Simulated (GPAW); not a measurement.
The system is HfB.

```xyz
2
Lattice="0.0000 2.3100 2.3100 2.3100 0.0000 2.3100 2.3100 2.3100 0.0000" Properties=species:S:1:pos:R:3 pbc="T T T"
Hf    2.3100    2.3100    2.3100
B     0.0000    0.0000    0.0000
```

| Item | Value |
| --- | --- |
| Program | GPAW 26.7.0 |
| Task | relaxation of cell and atoms |
| Functional | BLYP |
| Potentials or basis | PAW data sets generated in the run's folder for this functional |
| Cutoff | 800 eV |
| Basis | pw |
| k mesh | 10 × 10 × 10 |
| Occupations | fermi-dirac, width 0.05 eV |
| Spin | no spin polarisation |

At the start: pressure 37.8 GPa; volume 12.33 Å³/atom.

Problem. How do energy, volume and symmetry change on relaxing?

Solution. Over 5 steps the energy falls by 237.5 meV/atom and the volume is 14.62 Å³/atom (+18.6 %); space group Fm-3m (No. 225, to 0.05 Å).

Step by step:
```
step  energy change (eV)  largest force (eV/Å)  pressure (GPa)  volume (Å³)
   1              0.0000                0.0000           37.83        24.65
   2             -0.2896                0.0000           21.29        26.24
   3             -0.4711                0.0000            2.49        28.80
   4             -0.4748                0.0000            0.23        29.20
   5             -0.4749                0.0000            0.00        29.24
```

Final structure:
```xyz
2
Lattice="0.0000 2.4452 2.4452 2.4452 0.0000 2.4452 2.4452 2.4452 0.0000" Properties=species:S:1:pos:R:3 pbc="T T T"
Hf    2.4452    2.4452    2.4452
B     0.0000    0.0000    0.0000
```

Caveat: the real-space grid changes only in steps as the cell moves; the volume moved by over 15 % at a fixed basis, so the end points are rough.

Run time: the BLYP cell relaxation behind this (2 atoms in its input) took 1.7 min of wall time on one thread of Arm Neoverse V1. The host was shared with other jobs.
